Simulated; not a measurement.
# Molecular dynamics of Ca2MgWO6

The input (input.yaml):

```yaml
accuracy: low
crystal:
  lattice:
    - [-5.529618, -5.693697, 0.0]
    - [5.529618, -5.693697, 0.0]
    - [-5.50503, 0.0, 7.896827]
  atoms:
    - { symbol: Ca, position: [0.63270601, 0.37469052, 0.75258841] }
    - { symbol: Ca, position: [0.13410732, 0.42137425, 0.79696052] }
    - { symbol: Ca, position: [0.81141298, 0.59859383, 0.25268631] }
    - { symbol: Ca, position: [0.34989578, 0.64620245, 0.23561061] }
    - { symbol: Mg, position: [0.25180496, 0.23105553, -0.01385779] }
    - { symbol: Mg, position: [0.48248207, 0.51044152, 0.46381735] }
    - { symbol: W, position: [0.28636895, 0.76915364, -0.00430807] }
    - { symbol: W, position: [-0.00862199, 0.47743967, 0.50727772] }
    - { symbol: O, position: [0.75157417, 0.54407537, 0.51901592] }
    - { symbol: O, position: [0.32018438, 0.46960866, 0.90988904] }
    - { symbol: O, position: [0.23161071, 0.42255526, 0.51400219] }
    - { symbol: O, position: [0.70522382, 0.50751928, 0.02355192] }
    - { symbol: O, position: [0.93318642, 0.24172021, 0.49568691] }
    - { symbol: O, position: [1.00908782, 0.73377203, 0.02033628] }
    - { symbol: O, position: [0.0115896, 0.72846274, 0.51142035] }
    - { symbol: O, position: [-0.00996002, 0.29443532, 0.97751483] }
    - { symbol: O, position: [0.91372091, 0.61002574, 0.74548217] }
    - { symbol: O, position: [0.3417545, 0.71114772, 0.7635124] }
    - { symbol: O, position: [0.11980939, 0.38901944, 0.25786991] }
    - { symbol: O, position: [0.66550748, 0.31770006, 0.2259961] }
    - { symbol: Ca, position: [0.11328126, 0.87347491, 0.74786529] }
    - { symbol: Ca, position: [0.64725965, 0.86521571, 0.73017024] }
    - { symbol: Ca, position: [0.34572217, 0.19000865, 0.27102356] }
    - { symbol: Ca, position: [0.8780699, 0.06292058, 0.26083629] }
    - { symbol: Mg, position: [0.78312355, 0.78148421, -0.00915771] }
    - { symbol: Mg, position: [-0.02385601, -0.029091, 0.51626193] }
    - { symbol: W, position: [0.74408366, 0.24647785, -0.00468687] }
    - { symbol: W, position: [0.49910706, 0.01326503, 0.5102903] }
    - { symbol: O, position: [0.27403988, 0.01681759, 0.48087358] }
    - { symbol: O, position: [0.80922991, 1.00983549, 0.96019924] }
    - { symbol: O, position: [0.73653829, 0.91197435, 0.47210429] }
    - { symbol: O, position: [0.17207684, 0.01111264, 0.05994323] }
    - { symbol: O, position: [0.43615933, 0.72683436, 0.43619304] }
    - { symbol: O, position: [0.49613208, 0.21178984, 0.00588197] }
    - { symbol: O, position: [0.5402135, 0.23898667, 0.52820134] }
    - { symbol: O, position: [0.52514166, 0.77257127, 0.94754838] }
    - { symbol: O, position: [0.38806949, 0.07116213, 0.73369044] }
    - { symbol: O, position: [0.83386175, 0.143699, 0.75350525] }
    - { symbol: O, position: [0.63676768, 0.91761448, 0.26703498] }
    - { symbol: O, position: [0.14698583, 0.85266896, 0.23766913] }
basis:
  ecutwfc: 420.0
kpoints:
  mp_grid: { grid: [1, 1, 1] }
hamiltonian:
  xc: pbe
scf:
  occupations: { method: fermi_dirac, width: 0.05 }
  lower_state_search: "off"
md:
  timestep: 1
  n_steps: 400
  ensemble: nvt_langevin
  temperature: 1920.0
  initial_velocities: maxwell_boltzmann
  seed: 303922
  friction: 0.02
```

Command:

```bash
$ dft run input.yaml --threads 2 --pin off --max-ram 5120MiB --backend cpu --events-out ev --progress --plain --runs-dir out
```

It goes on from the last frame of an earlier run, with new velocities.

Output, in part (step lines):

```
md step     0: t =     0.00 fs  T =  1872.0 K  F+E_penalty+E_count = -77430.64233361 eV  E_kin = 9.678989 eV  (10 SCF iters)
md step     1: t =     1.00 fs  T =  1943.7 K  F+E_penalty+E_count = -77430.61408678 eV  E_kin = 10.049782 eV  (9 SCF iters)
md step     2: t =     2.00 fs  T =  1874.0 K  F+E_penalty+E_count = -77430.54611038 eV  E_kin = 9.689555 eV  (9 SCF iters)
md step     3: t =     3.00 fs  T =  1898.1 K  F+E_penalty+E_count = -77430.43640088 eV  E_kin = 9.813929 eV  (9 SCF iters)
md step     4: t =     4.00 fs  T =  1889.1 K  F+E_penalty+E_count = -77430.26499274 eV  E_kin = 9.767277 eV  (10 SCF iters)
md step     5: t =     5.00 fs  T =  1828.4 K  F+E_penalty+E_count = -77430.06026278 eV  E_kin = 9.453340 eV  (7 SCF iters)
md step     6: t =     6.00 fs  T =  1782.1 K  F+E_penalty+E_count = -77429.84681392 eV  E_kin = 9.214029 eV  (8 SCF iters)
md step     7: t =     7.00 fs  T =  1775.2 K  F+E_penalty+E_count = -77429.64811609 eV  E_kin = 9.178412 eV  (8 SCF iters)
[... lines left out ...]
```

The steps, from the saved trajectory:

```csv
time (fs),T (K),potential energy less start (eV)
0.0,1872,0.000
13.0,1775,1.253
26.0,2085,1.331
39.0,2337,1.910
52.0,2037,3.802
65.0,1983,3.807
78.0,2067,2.440
91.0,1809,2.562
104.0,1531,3.193
117.0,2162,0.901
130.0,1782,1.942
143.0,1856,2.330
156.0,1875,1.535
169.0,1438,2.615
182.0,1571,2.605
195.0,1569,2.558
208.0,2077,-0.636
221.0,2065,2.257
234.0,2101,4.420
247.0,2142,4.606
260.0,2583,4.301
273.0,2196,5.822
286.0,2159,4.168
299.0,2068,3.350
312.0,2099,3.890
325.0,2440,1.250
338.0,1841,2.262
351.0,1983,2.441
364.0,1578,4.026
377.0,2026,2.093
390.0,1690,3.113
```

All steps were run. A run of 0.4 ps of so small a system gives no equilibrium averages. Limits of this set-up: coarse k mesh, low accuracy level.

Mean squared displacements from the first frame to the last, about the centre of mass: Ca 0.32 Å², Mg 0.16 Å², W 0.03 Å², O 0.45 Å².

Last frame:

```xyz
40
Lattice="-5.5296 -5.6937 0.0000 5.5296 -5.6937 0.0000 -5.5050 0.0000 7.8968" Properties=species:S:1:pos:R:3
Ca -5.565 -5.718 4.671
Ca -2.474 -2.801 5.556
Ca -2.467 -8.485 1.196
Ca 0.504 -5.878 1.446
Mg 0.414 -3.188 -0.749
Mg -2.392 -5.735 3.345
W 3.198 -5.916 -0.500
W 0.302 -2.839 3.592
O -3.728 -7.164 3.932
O -3.346 -4.346 7.611
O -1.093 -3.982 3.020
O -1.294 -7.264 -0.300
O -6.713 -7.229 3.408
O -0.831 -10.335 -0.116
O 1.717 -4.242 3.719
O -3.819 -1.249 7.285
O -5.055 -8.548 5.507
O -1.721 -5.544 5.659
O 0.899 -2.553 1.781
O -2.447 -5.228 1.115
Ca 0.660 -5.501 5.453
Ca -2.349 -8.483 5.241
Ca -2.394 -2.689 1.432
Ca -5.104 -6.021 1.080
Mg 0.633 -8.690 -0.499
Mg -2.549 -0.049 3.336
W -2.335 -5.697 -0.684
W -5.070 -2.775 3.459
O -3.877 -1.541 4.256
O -3.696 -10.099 6.854
O -1.185 -9.684 3.399
O -1.175 -1.728 -0.308
O -0.941 -7.070 3.435
O -0.814 -4.587 -0.470
O -4.152 -4.528 3.141
O -3.953 -6.909 6.837
O -4.739 -3.453 5.254
O -7.544 -5.802 5.425
O 0.886 -8.184 1.668
O 2.627 -6.258 1.280
```

Time of the run: 20 min on 2 threads of Arm Neoverse V2, on a shared host, peak memory 0.68 GiB.
